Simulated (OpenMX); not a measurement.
## In2Au in OpenMX: the effect of biaxial strain


```
Au In
1.0
     0.00000    3.12096    3.25100
     3.12096    0.00000    3.25100
     3.12096    3.12096    0.00000
Au In
1 2
Direct
  0.00000 0.00000 0.00000
  0.75000 0.75000 0.75000
  0.25000 0.25000 0.25000
```

Alike in all runs:

| Item | Value |
| --- | --- |
| Program | OpenMX 3.8.5 |
| Task | single point |
| Functional | PBE |
| Potentials or basis | OpenMX 2013 PBE set, Au7.0-s3p2d2f1, In7.0-s3p2d2, grid cutoff 500 Ry |
| k mesh | 5 × 5 × 5 |
| Occupations | fermi-dirac, width 0.05 eV |
| Spin | no spin polarisation |

| biaxial strain | pressure (GPa) |
| --- | --- |
| -4 % | ? |
| -2 % | 11.8 |
| 0 % | 7.9 |
| 2 % | 4.7 |
| 4 % | 1.9 |

Q: What does the run with biaxial strain -4 % give?

A: Pressure 17.3 GPa.

Worked out: A parabola through the other rows of the pressure, of slope -2.33 GPa per % there, extrapolates to 16.2 GPa, against the run's 17.3.

Caveats: the basis of atomic orbitals isn't converged, which shifts pressures, moduli and gaps.

Cost: 5 timed runs behind this (PBE single point; inputs of 3 atoms) needed 87 s to 1.8 min of wall time each (median 1.7 min), on one thread of Arm Neoverse V2. Launch command: `openmx In2Au.dat -nt 1 > In2Au.std`. The hosts were shared, so the times are rough.
